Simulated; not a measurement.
The system is LaSb.

```xyz
2
Lattice="0.0000 3.2450 3.2450 3.2450 0.0000 3.2450 3.2450 3.2450 0.0000" Properties=species:S:1:pos:R:3 pbc="T T T"
La    0.0000    0.0000    0.0000
Sb    3.2450    3.2450    3.2450
```

| Item | Value |
| --- | --- |
| Program | unnamed code |
| Task | relaxation of cell and atoms |
| Functional | PBE |
| Potentials or basis | all-electron LAPW, scalar-relativistic |
| Basis error allowed | 0.001 eV/atom |
| k mesh | 5 × 5 × 5 |
| Occupations | fermi-dirac, width 0.05 eV |
| Spin | no spin polarisation |

At the start: volume 34.17 Å³/atom.

Question: How do energy, volume and symmetry change on relaxing?

Answer: Over 4 steps the energy falls by 4.8 meV/atom and the volume is 35.19 Å³/atom (+3.0 %); space group Fm-3m (No. 225, to 0.05 Å).

Step by step:
```
step  energy change (eV)  largest force (eV/Å)  volume (Å³)
   1              0.0000                0.0000        68.34
   2             -0.0059                0.0000        71.64
   3             -0.0097                0.0000        70.39
   4             -0.0097                0.0000        70.39
```

Final structure:
```cif
data_structure
_symmetry_space_group_name_H-M 'P 1'
_symmetry_Int_Tables_number 1
_cell_length_a 4.6346
_cell_length_b 4.6346
_cell_length_c 4.6346
_cell_angle_alpha 60.000
_cell_angle_beta 60.000
_cell_angle_gamma 60.000
_cell_volume 70.39
loop_
_atom_site_label
_atom_site_type_symbol
_atom_site_fract_x
_atom_site_fract_y
_atom_site_fract_z
_atom_site_occupancy
La1 La 0.00000 0.00000 0.00000 1
Sb1 Sb 0.50000 0.50000 0.50000 1
```

Caveat: the k mesh is thin for a metal, which can move the energy by tens of meV per atom.

The PBE cell relaxation behind this (2 atoms in its input) took 7.1 s of wall time on 2 threads of Arm Neoverse V1, with a peak memory of 0.28 GiB. The command was `dft run input.yaml --threads 2 --pin off --max-ram 6144MiB --backend cpu --events-out ev --progress --plain --runs-dir out`. The host was shared, and the program was a development build.
